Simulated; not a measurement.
The system is BaMg3.

```
Ba Mg
1.0
     3.67567    0.00000    0.00000
     0.00000    5.26031    0.00000
     0.00000    0.00000    6.79543
Ba Mg
1 3
Direct
  0.00000 0.00000 0.15934
  0.00000 0.50000 0.77620
  0.50000 0.50000 0.40545
  0.50000 0.00000 0.65900
```

The cell comes from a database or a generator and needn't be the stable form of this composition.

```yaml
Program: an electronic-structure code
Task: single point
Functional: PBE
Potentials_or_basis: built-in PAW
Cutoff: "420 eV (not typed: the program's choice for these potentials)"
k_mesh: 7 × 5 × 4
Occupations: fermi-dirac, width 0.05 eV
Spin: no spin polarisation
```

On this cell: pressure -0.1 GPa; largest force 0.039 eV/Å; band gap on the k mesh none (metal or under the smearing width).

The same run follows on a disturbed copy (atoms moved at random, drawn with an rms of 0.05 Å):

```
Ba Mg
1.0
     3.67567    0.00000    0.00000
     0.00000    5.26031    0.00000
     0.00000    0.00000    6.79543
Ba Mg
1 3
Cartesian
  -0.0231 -0.0819 1.1094
  0.0355 2.6221 5.2309
  1.8196 2.6573 2.7379
  1.8625 0.0226 4.4469
```

Problem. What changes?

Solution. The energy (extrapolated to zero smearing) moves by +4.9 meV/atom; pressure 0.0 GPa; largest force 0.304 eV/Å; band gap on the k mesh none (metal or under the smearing width).

Forces in eV/Å, atoms in the order of the input:
```
Ba   0.019  0.262 -0.153
Mg  -0.030 -0.016  0.070
Mg   0.028 -0.192  0.055
Mg  -0.017 -0.054  0.028
```

Stress tensor (GPa, compression positive):
```
 0.01 -0.01 -0.23
-0.01 -0.01 -0.25
-0.23 -0.25 -0.02
```

Time and hardware: of two timed runs behind this (PBE single point; inputs of 4 atoms), the shorter took 2.6 s of wall time and the longer 4.6 s, on 2 threads of Intel Xeon Gold 6455B (Sapphire Rapids). Launch command: `dft run input.yaml --threads 2 --pin off --max-ram 5120MiB --backend cpu --events-out ev --progress --plain --runs-dir out`. The hosts were shared with other jobs. The program was a development build.
